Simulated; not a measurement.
# Ga3Pt2: phonon spectrum, part 2 of 4

Aim: for Ga3Pt2, relax the cell, tighten the relaxation for response calculations and test dynamical stability over the zone.

DFT PBEsol, scalar-relativistic, plane waves, PAW. Earlier steps stand in the parts before.

## Step 4: Relaxing cell and atoms

Contents of input.yaml:

```yaml
crystal:
  lattice:
    - [4.2697423345, 0.0, 0.0]
    - [-2.1348711672, 3.6977053293, 0.0]
    - [0.0, 0.0, 5.1601435297]
  atoms:
    - { symbol: Ga, position: [0.0, 0.0, 0.0] }
    - { symbol: Ga, position: [0.3333333333, 0.6666666667, 0.6441026178] }
    - { symbol: Ga, position: [0.6666666667, 0.3333333333, 0.3558973822] }
    - { symbol: Pt, position: [0.3333333333, 0.6666666667, 0.1607654828] }
    - { symbol: Pt, position: [0.6666666667, 0.3333333333, 0.8392345172] }
basis:
  ecutwfc: 420
kpoints:
  mp_grid: { grid: [9, 9, 8] }
hamiltonian:
  xc: pbesol
scf:
  occupations: { method: gaussian, width: 0.1 }
output:
  forces: true
  stress: true
  eigenvalues: true
relax:
  adjacent_minimum: "off"
  f_tol: 0.005
  max_steps: 80
  cell: { stress_tol: 0.05 }
```

Started as:

```
$ dft run input.yaml --threads 4 --pin off --max-ram 10240MiB --backend cpu --events-out ev --progress --plain --runs-dir out
```

The program printed:

```text
Warning: RAYON_NUM_THREADS=4 ignored (pool sized by the plan → 4); use --threads N
Engine: dft, aarch64-unknown-linux-gnu
Pseudopotentials: kind: paw
Pseudopotential: Ga, paw, valence charge 13, recommended cutoff 420 eV (normal), Ga.paw
Pseudopotential: Pt, paw, valence charge 18, recommended cutoff 420 eV (normal), Pt.paw
Functional definition: PBEsol
  exchange = pbesol_x
  correlation = pbesol_c
Crystal: 5 atoms, lattice volume = 81.470 Å³
Basis set: ecut = 420 eV, 1607 PW (Γ), exchange–correlation on 60×60×72 points (8 copies of the dense FFT grid, shifted against one another)
Bands: 45, of which v1, the nominal top of the filled ones, is band 38 counted from 1 (37 counted from 0)
Symmetry: 12 space group operations
Space group: P-3m1 (ITA 164), of the structure as read, at distance tolerance 4.3e-5 Å
k-points: 81 of 648
Non-local potential: Ga, projectors of the file, l = 0: 2, l = 1: 2, l = 2: 3, l = 3: 1
Non-local potential: Pt, projectors of the file, l = 0: 3, l = 1: 2, l = 2: 2, l = 3: 1
PAW form: soft (Blöchl's): semilocal exchange-correlation on the pseudo side does not see the compensation charge
PAW frozen core: Ga, regenerated for the run's functional, and the local potential with it (the file was generated under x = pbe(κ = 0.804, μ = 0.2195149727645171), c = pbe(β = 0.06672455060314922))
PAW frozen core: Pt, regenerated for the run's functional, and the local potential with it (the file was generated under x = pbe(κ = 0.804, μ = 0.2195149727645171), c = pbe(β = 0.06672455060314922))
PAW one-centre angular grid: Ga, 590 points (default); XC on 64 Gauss nodes
PAW one-centre angular grid: Pt, 590 points (default); XC on 64 Gauss nodes
Initial density: superposition of atomic densities (neutral atoms: chi_scale 0, normalization atom), corrected by the library's trained network
Initial wavefunctions: pseudopotential atomic-orbital guess
Functional: x = pbesol(κ = 0.804, μ = 0.12345679012345678), c = pbesol(β = 0.046)
SCF iter   1: F=—  HF=-36000.295311 eV  |F-HF|=—  |Δ(HF+E_count)|=         —  Δρ=4.74e-3  dr2=1.67e-2  ethr=1.77e-3  ⟨swp⟩=6.3  Hψ=13025  notcnv=0  defer=3
preconditioner: auto → LDOS  [metal: Δε(μ)=0.080 eV  Ē_g=13.978 eV  σ=0.100 eV  W_gap=0.42  n_scr=22 (ndim 8)  ℏωp=31.6 eV  f_vac=0.032  D(μ)=0.94/eV (n_scr^D=2)  β→1.0]
SCF iter   2: F=—  HF=-36000.300157 eV  |F-HF|=—  |Δ(HF+E_count)|=   4.85e-3  Δρ=3.86e-3  dr2=2.32e-2  ethr=2.22e-5  ⟨swp⟩=2.0  Hψ=7574  notcnv=0  defer=197
SCF iter   3: F=—  HF=-36000.291461 eV  |F-HF|=—  |Δ(HF+E_count)|=   8.70e-3  Δρ=8.63e-4  dr2=9.83e-4  ethr=2.22e-5  ⟨swp⟩=2.0  Hψ=6029  notcnv=0  defer=197
SCF iter   4: F=—  HF=-36000.291165 eV  |F-HF|=—  |Δ(HF+E_count)|=   2.96e-4  Δρ=3.43e-4  dr2=1.25e-4  ethr=1.31e-6  ⟨swp⟩=2.0  Hψ=6050  notcnv=0  defer=197
SCF iter   5: F=—  HF=-36000.291137 eV  |F-HF|=—  |Δ(HF+E_count)|=   2.77e-5  Δρ=3.16e-5  dr2=7.51e-7  ethr=1.67e-7  ⟨swp⟩=2.0  Hψ=4416  notcnv=0  defer=197
SCF iter   6: F=—  HF=-36000.291142 eV  |F-HF|=—  |Δ(HF+E_count)|=   4.63e-6  Δρ=9.68e-6  dr2=6.25e-8  ethr=1.33e-10  ⟨swp⟩=9.2  Hψ=18028  notcnv=0
SCF iter   7: F=-36000.291142 eV  HF=-36000.291142 eV  |F-HF|=3.91e-9  |Δ(HF+E_count)|=   1.69e-8  Δρ=2.61e-6  dr2=3.29e-9  ethr=8.34e-11  ⟨swp⟩=2.0  Hψ=12815  notcnv=0
SCF 1 converged in 7 iterations: F = -36000.291142 eV  dr2 = 3.29e-9
relax step   1: F+E_penalty+E_count = -36000.29114165 eV  Δ(F+E_penalty+E_count) = +0.000e0 eV  max|allowed force component| = 1.908e-2 eV/Å  Δτ_max = 0.0000 Å  P = +0.056 GPa  Ω = 81.470 Å³  (7 SCF iters, dr2 threshold 1.00e-7 eV, accepted)
Crystal: 5 atoms, lattice volume = 81.429 Å³
Basis set: ecut = 420 eV, 1595 PW (Γ), exchange–correlation on 60×60×72 points (8 copies of the dense FFT grid, shifted against one another)
Initial density: handed on by an earlier stage of this run
Initial wavefunctions: those handed on with the density
iter 1 solved again at ethr=9.18e-7 eV; its pass at ethr=3.10e-3 eV (dr2=6.88e-4 eV) is discarded
SCF iter   1: F=—  HF=-36000.296488 eV  |F-HF|=—  |Δ(HF+E_count)|=         —  Δρ=1.31e-3  dr2=5.96e-4  ethr=9.18e-7  ⟨swp⟩=2.6  Hψ=18239  notcnv=0
preconditioner: auto → LDOS  [metal: Δε(μ)=0.044 eV  Ē_g=14.001 eV  σ=0.100 eV  W_gap=0.23  n_scr=22 (ndim 8)  ℏωp=31.6 eV  f_vac=0.032  D(μ)=0.97/eV (n_scr^D=2)  β→1.0]
SCF iter   2: F=—  HF=-36000.296426 eV  |F-HF|=—  |Δ(HF+E_count)|=   6.22e-5  Δρ=4.38e-4  dr2=3.46e-4  ethr=7.94e-7  ⟨swp⟩=2.0  Hψ=5575  notcnv=0
SCF iter   3: F=—  HF=-36000.296360 eV  |F-HF|=—  |Δ(HF+E_count)|=   6.57e-5  Δρ=2.19e-4  dr2=9.81e-5  ethr=4.61e-7  ⟨swp⟩=2.5  Hψ=6548  notcnv=0
SCF iter   4: F=—  HF=-36000.296338 eV  |F-HF|=—  |Δ(HF+E_count)|=   2.20e-5  Δρ=5.87e-5  dr2=7.00e-6  ethr=1.31e-7  ⟨swp⟩=2.0  Hψ=4566  notcnv=0
SCF iter   5: F=-36000.296337 eV  HF=-36000.296337 eV  |F-HF|=1.47e-7  |Δ(HF+E_count)|=   1.56e-6  Δρ=9.61e-6  dr2=1.27e-7  ethr=6.67e-10  ⟨swp⟩=3.5  Hψ=15344  notcnv=0
SCF 2 converged in 5 iterations: F = -36000.296337 eV  dr2 = 1.27e-7
relax step   2: F+E_penalty+E_count = -36000.29633679 eV  Δ(F+E_penalty+E_count) = -5.195e-3 eV  max|allowed force component| = 4.752e-2 eV/Å  Δτ_max = 0.0068 Å  P = +0.028 GPa  Ω = 81.429 Å³  energy of the carried Pulay correction = +1.624e-5 eV  (5 SCF iters, dr2 threshold 5.00e-7 eV, accepted)
Crystal: 5 atoms, lattice volume = 81.388 Å³
iter 1 solved again at ethr=1.28e-6 eV; its pass at ethr=3.10e-3 eV (dr2=9.61e-4 eV) is discarded
SCF iter   1: F=—  HF=-36000.299007 eV  |F-HF|=—  |Δ(HF+E_count)|=         —  Δρ=1.42e-3  dr2=8.93e-4  ethr=1.28e-6  ⟨swp⟩=2.3  Hψ=18254  notcnv=0
preconditioner: auto → LDOS  [metal: Δε(μ)=0.062 eV  Ē_g=13.999 eV  σ=0.100 eV  W_gap=0.32  n_scr=22 (ndim 8)  ℏωp=31.6 eV  f_vac=0.032  D(μ)=0.89/eV (n_scr^D=2)  β→1.0]
SCF iter   2: F=—  HF=-36000.298966 eV  |F-HF|=—  |Δ(HF+E_count)|=   4.13e-5  Δρ=5.98e-4  dr2=6.46e-4  ethr=1.19e-6  ⟨swp⟩=2.0  Hψ=6513  notcnv=0
SCF iter   3: F=—  HF=-36000.298789 eV  |F-HF|=—  |Δ(HF+E_count)|=   1.76e-4  Δρ=2.01e-4  dr2=8.47e-5  ethr=8.61e-7  ⟨swp⟩=2.1  Hψ=6306  notcnv=0
SCF iter   4: F=—  HF=-36000.298765 eV  |F-HF|=—  |Δ(HF+E_count)|=   2.43e-5  Δρ=5.47e-5  dr2=2.91e-6  ethr=1.13e-7  ⟨swp⟩=2.0  Hψ=4718  notcnv=0
SCF iter   5: F=-36000.298764 eV  HF=-36000.298764 eV  |F-HF|=4.80e-8  |Δ(HF+E_count)|=   7.89e-7  Δρ=1.00e-5  dr2=7.52e-8  ethr=6.67e-10  ⟨swp⟩=6.1  Hψ=16583  notcnv=0
SCF 3 converged in 5 iterations: F = -36000.298764 eV  dr2 = 7.52e-8
relax step   3: F+E_penalty+E_count = -36000.29876394 eV  Δ(F+E_penalty+E_count) = -2.427e-3 eV  max|allowed force component| = 8.781e-3 eV/Å  Δτ_max = 0.0108 Å  P = +0.028 GPa  Ω = 81.388 Å³  energy of the carried Pulay correction = +3.297e-5 eV  (5 SCF iters, dr2 threshold 5.00e-7 eV, accepted)
Crystal: 5 atoms, lattice volume = 81.411 Å³
iter 1 solved again at ethr=1.53e-7 eV; its pass at ethr=3.10e-3 eV (dr2=1.15e-4 eV) is discarded
SCF iter   1: F=—  HF=-36000.298914 eV  |F-HF|=—  |Δ(HF+E_count)|=         —  Δρ=4.55e-4  dr2=1.14e-4  ethr=1.53e-7  ⟨swp⟩=3.0  Hψ=15982  notcnv=0
preconditioner: auto → LDOS  [metal: Δε(μ)=0.041 eV  Ē_g=13.994 eV  σ=0.100 eV  W_gap=0.22  n_scr=22 (ndim 8)  ℏωp=31.6 eV  f_vac=0.032  D(μ)=0.87/eV (n_scr^D=2)  β→1.0]
SCF iter   2: F=—  HF=-36000.298936 eV  |F-HF|=—  |Δ(HF+E_count)|=   2.20e-5  Δρ=2.76e-4  dr2=1.77e-4  ethr=1.52e-7  ⟨swp⟩=2.0  Hψ=6521  notcnv=0
SCF iter   3: F=—  HF=-36000.298889 eV  |F-HF|=—  |Δ(HF+E_count)|=   4.76e-5  Δρ=6.29e-5  dr2=5.96e-6  ethr=1.52e-7  ⟨swp⟩=2.5  Hψ=6445  notcnv=0
SCF iter   4: F=—  HF=-36000.298869 eV  |F-HF|=—  |Δ(HF+E_count)|=   1.93e-5  Δρ=1.61e-5  dr2=2.26e-7  ethr=7.94e-9  ⟨swp⟩=2.0  Hψ=4662  notcnv=0
SCF iter   5: F=-36000.298869 eV  HF=-36000.298869 eV  |F-HF|=2.34e-9  |Δ(HF+E_count)|=   5.29e-8  Δρ=3.27e-6  dr2=6.06e-9  ethr=9.43e-11  ⟨swp⟩=5.3  Hψ=15184  notcnv=0
SCF 4 converged in 5 iterations: F = -36000.298869 eV  dr2 = 6.06e-9
relax step   4: F+E_penalty+E_count = -36000.29886915 eV  Δ(F+E_penalty+E_count) = -1.052e-4 eV  max|allowed force component| = 7.768e-3 eV/Å  Δτ_max = 0.0030 Å  P = -0.034 GPa  Ω = 81.411 Å³  energy of the carried Pulay correction = +2.386e-5 eV  (5 SCF iters, dr2 threshold 7.07e-8 eV, accepted)
Crystal: 5 atoms, lattice volume = 81.377 Å³
iter 1 solved again at ethr=1.22e-8 eV; its pass at ethr=3.10e-3 eV (dr2=9.18e-6 eV) is discarded
SCF iter   1: F=—  HF=-36000.298901 eV  |F-HF|=—  |Δ(HF+E_count)|=         —  Δρ=1.19e-4  dr2=1.03e-5  ethr=1.22e-8  ⟨swp⟩=2.1  Hψ=15456  notcnv=0
preconditioner: auto → LDOS  [metal: Δε(μ)=0.038 eV  Ē_g=13.997 eV  σ=0.100 eV  W_gap=0.21  n_scr=22 (ndim 8)  ℏωp=31.6 eV  f_vac=0.032  D(μ)=0.88/eV (n_scr^D=2)  β→1.0]
SCF iter   2: F=—  HF=-36000.298895 eV  |F-HF|=—  |Δ(HF+E_count)|=   6.44e-6  Δρ=1.03e-4  dr2=2.24e-5  ethr=1.22e-8  ⟨swp⟩=2.0  Hψ=6521  notcnv=0
SCF iter   3: F=—  HF=-36000.298890 eV  |F-HF|=—  |Δ(HF+E_count)|=   5.13e-6  Δρ=1.75e-5  dr2=4.63e-7  ethr=1.22e-8  ⟨swp⟩=2.2  Hψ=6077  notcnv=0
SCF iter   4: F=-36000.298890 eV  HF=-36000.298890 eV  |F-HF|=2.42e-9  |Δ(HF+E_count)|=   1.20e-7  Δρ=1.91e-6  dr2=3.11e-9  ethr=1.96e-11  ⟨swp⟩=4.0  Hψ=16130  notcnv=0
SCF 5 converged in 4 iterations: F = -36000.298890 eV  dr2 = 3.11e-9
relax step   5: F+E_penalty+E_count = -36000.29888961 eV  Δ(F+E_penalty+E_count) = -2.046e-5 eV  max|allowed force component| = 3.885e-3 eV/Å  Δτ_max = 0.0008 Å  P = +0.028 GPa  Ω = 81.377 Å³  energy of the carried Pulay correction = +3.756e-5 eV  (4 SCF iters, dr2 threshold 1.47e-8 eV, accepted)
Initial wavefunctions: pseudopotential atomic-orbital guess (no wavefunctions were taken with the density)
iter 1 solved again at ethr=3.54e-8 eV; its pass at ethr=3.10e-3 eV (dr2=2.66e-5 eV) is discarded
SCF iter   1: F=—  HF=-36000.298814 eV  |F-HF|=—  |Δ(HF+E_count)|=         —  Δρ=2.20e-4  dr2=8.83e-7  ethr=3.54e-8  ⟨swp⟩=3.9  Hψ=23778  notcnv=0
SCF iter   2: F=—  HF=-36000.298858 eV  |F-HF|=—  |Δ(HF+E_count)|=   4.38e-5  Δρ=5.31e-6  dr2=1.10e-8  ethr=1.18e-9  ⟨swp⟩=1.4  Hψ=3809  notcnv=0
SCF iter   3: F=—  HF=-36000.298858 eV  |F-HF|=—  |Δ(HF+E_count)|=  2.98e-10  Δρ=3.53e-6  dr2=7.77e-9  ethr=1.46e-11  ⟨swp⟩=2.0  Hψ=6674  notcnv=0
SCF iter   4: F=—  HF=-36000.298858 eV  |F-HF|=—  |Δ(HF+E_count)|=   5.31e-9  Δρ=9.59e-7  dr2=4.60e-10  ethr=1.04e-11  ⟨swp⟩=2.0  Hψ=6025  notcnv=0
SCF iter   5: F=-36000.298858 eV  HF=-36000.298858 eV  |F-HF|=3.64e-11  |Δ(HF+E_count)|=  4.22e-10  Δρ=1.85e-7  dr2=3.81e-11  ethr=1.00e-12  ⟨swp⟩=5.3  Hψ=15083  notcnv=0
SCF 6 converged in 5 iterations: F = -36000.298858 eV  dr2 = 3.81e-11
relax step   6: F+E_penalty+E_count = -36000.29885803 eV  Δ(F+E_penalty+E_count) = +3.159e-5 eV  max|allowed force component| = 3.906e-3 eV/Å  Δτ_max = 0.0000 Å  P = +0.028 GPa  Ω = 81.377 Å³  stress off target by 3.46e-2 GPa  SCF on the basis re-selected at this cell (its energy is not comparable with the rows above)  (5 SCF iters)
basis re-selected at this cell: Δ(F+E_penalty+E_count) = +3.159e-5 eV, ΔP = -0.000 GPa vs the last step (what re-selecting the basis moved, of the pressure what is left beyond the Pulay correction that the steps carried, after the strain that the cell walked since its last selection, with what the two solves' SCF thresholds leave and, on support functions, any second-order correction that the steps lacked; it is no measure of the basis error at this ecutwfc). This SCF's stress stands 3.46e-2 GPa from its target on what of the cell is left free (relax.cell.stress_tol is 5.00e-2 GPa) and its largest allowed force component is 3.91e-3 eV/Å (relax.f_tol is 5.00e-3 eV/Å): within both
SCF converged after 5 iterations
Free energy (F): -36000.298858 eV
Harris-Foulkes:  -36000.298858 eV  (|F-HF|=3.64e-11)
Internal energy: -36000.294466 eV  (E = F + TS)
E sigma→0 (E₀):  -36000.296662 eV
Entropy (-TS):   -0.004392 eV (-0.878 meV/atom)
Fermi energy:    15.592568 eV
--- Per-component energies (eV) ---
  E_band       = -446.584478
  E_kinetic    = 1629.071717
  E_local      = -9051.606616  (includes V_loc(G=0)·N_el)
  E_nonlocal   = 1684.220812
  E_hartree    = 3948.432724
  E_xc         = -729.070145
  E_vxc        = -783.025196  (∫ρ·V_xc dr)
  E_paw        = -24484.559507  (= ΣΔE_a)
  E_vpaw       = -1822.111106  (= ΣTr[D̂ρ^β])
  E_aug_tail   = 0.000002  (compensation charges beyond the density's cutoff)
  E_ewald      = -8999.946350
  E_core_change = 3.162896  (= ΣΔE_core)
  E_smearing   = -0.004392  (= −TS)
  E_closure    = -0.000000  (closes the sum)
  Σ components = -36000.298858   (vs F -36000.298858, Δ=0.00e0)
--- Forces (eV/Å), atoms counted from 1 ---
  atom   1  Ga     0.00000000     0.00000000     0.00000000
  atom   2  Ga     0.00000000     0.00000000     0.00314570
  atom   3  Ga    -0.00000000    -0.00000000    -0.00314570
  atom   4  Pt    -0.00000000    -0.00000000    -0.00390610
  atom   5  Pt     0.00000000     0.00000000     0.00390610
  max |Σ_I F_I| component: 9.25e-18 eV/Å
--- Stress (GPa, compression-positive) ---
        0.024448      -0.000000       0.000000
       -0.000000       0.024448       0.000000
        0.000000       0.000000       0.034637
  P = ⅓ Tr σ = 0.0278 GPa (0.278 kbar)
--- Band table (eV; the first three rows and the last of 81) ---
  k-point 0: bands = ["-83.3395", "-83.3338", "-37.5836", "-37.5660", "-37.5660", "-37.5370", "-37.5188", "-37.5188", "0.3711", "0.3711", "0.4237", "0.4446", "0.4446", "0.5036", "0.5360", "0.5360", "0.5962", "0.5962", "0.6602", "0.6874", "0.6874", "0.7364", "0.7364", "3.9126", "8.1351", "8.9422", "9.9566", "9.9566", "10.8872", "10.8872", "11.8550", "11.8550", "13.0889", "13.0889", "13.4428", "13.8554", "17.2263", "17.4247", "17.4247", "17.8331", "19.8620", "19.8620", "20.6258", "20.8384", "20.8384"]
  k-point 1: bands = ["-83.3395", "-83.3338", "-37.5835", "-37.5659", "-37.5659", "-37.5372", "-37.5188", "-37.5188", "0.3770", "0.3770", "0.4238", "0.4433", "0.4433", "0.5140", "0.5389", "0.5389", "0.5838", "0.5838", "0.6631", "0.6837", "0.6837", "0.7469", "0.7469", "4.0013", "7.7847", "9.1375", "9.9150", "9.9150", "10.8593", "10.8593", "11.9313", "11.9313", "12.8507", "13.0936", "13.0936", "14.6627", "16.8361", "17.4890", "17.4890", "18.1805", "19.8703", "19.8703", "20.3913", "20.8051", "20.8051"]
  k-point 2: bands = ["-83.3394", "-83.3338", "-37.5833", "-37.5659", "-37.5659", "-37.5376", "-37.5189", "-37.5189", "0.3933", "0.3933", "0.4248", "0.4409", "0.4409", "0.5389", "0.5451", "0.5451", "0.5544", "0.5544", "0.6693", "0.6784", "0.6784", "0.7660", "0.7660", "4.2602", "7.1075", "9.4150", "9.8244", "9.8244", "10.7900", "10.7900", "12.1307", "12.1307", "12.3642", "13.0774", "13.0774", "15.2781", "16.8064", "17.6704", "17.6704", "18.6524", "19.8990", "19.8990", "19.9248", "20.7328", "20.7328"]
  k-point 80: bands = ["-83.3366", "-83.3366", "-37.5843", "-37.5843", "-37.5750", "-37.5197", "-37.5197", "-37.5121", "0.4183", "0.4183", "0.4543", "0.4653", "0.4653", "0.5098", "0.5804", "0.5804", "0.5885", "0.6318", "0.6318", "0.6335", "0.6615", "0.6615", "0.7177", "7.7774", "8.4609", "8.4609", "8.9784", "8.9784", "10.3182", "11.1266", "11.1266", "11.1322", "12.1585", "12.8105", "12.8105", "13.3054", "13.3997", "13.3997", "15.9109", "20.9813", "21.1395", "21.1395", "22.6605", "23.1396", "23.1396"]
--- Relaxed structure (5 steps of the walk, 5 accepted, 1 SCFs on fresh bases) ---
  F+E_penalty+E_count = -36000.29885803 eV   max|allowed force component| = 3.906e-3 eV/Å   (the final SCF, on the basis selected at the relaxed cell)
  cell:  # Å, volume = 81.3768 Å³
    - [4.235882453201761, -2.8638455633363404e-11, -5.3113094065740935e-33]
    - [-2.117941226576079, 3.668381811931793, 1.9985505784763967e-33]
    - [-6.41891634703764e-33, -9.169880495768057e-34, 5.236997641633502]
  atoms:
    - { symbol: Ga, position: [-1.1267268169442134e-34, 1.8229561862594774e-35, 8.404434227421871e-21] }
    - { symbol: Ga, position: [0.3333333333333333, 0.6666666666666664, 0.6429865541209955] }
    - { symbol: Ga, position: [0.6666666666666667, 0.33333333333333326, 0.35701344587900463] }
    - { symbol: Pt, position: [0.3333333333333333, 0.6666666666666664, 0.16337524766046083] }
    - { symbol: Pt, position: [0.6666666666666667, 0.33333333333333326, 0.8366247523395394] }
```

Run time: 26 s. Hardware: 4 threads of an Arm CPU, shared host; peak memory 0.64 GiB.

Step by step:

```
step  energy from step 1 (eV/cell)  largest force component (eV/Å)  pressure (GPa)  volume (Å³)
   1                        0.0000                          0.0191            0.06        81.47
   2                       -0.0052                          0.0475            0.03        81.43
   3                       -0.0076                          0.0088            0.03        81.39
   4                       -0.0077                          0.0078           -0.03        81.41
   5                       -0.0077                          0.0039            0.03        81.38
   6                       -0.0077                          0.0039            0.03        81.38
```

Step 1 is the start. Step 6 repeats the geometry before it on a plane-wave basis chosen anew for that cell, so its energy need not be comparable with the rows above.

|  | before | after | change |
| --- | --- | --- | --- |
| a (Å) | 4.270 | 4.236 | -0.8 % |
| b (Å) | 4.270 | 4.236 | -0.8 % |
| c (Å) | 5.160 | 5.237 | +1.5 % |
| volume (Å³/atom) | 16.29 | 16.28 | -0.1 % |
| shortest distance (Å) | 2.494 | 2.512 | +0.7 % |
| space group (0.01 Å) | P-3m1 | P-3m1 | same |

Forces and stress were held to the start's 12 operations: a distortion of lower symmetry was not tested.

(Continued in part 3 of 4.)
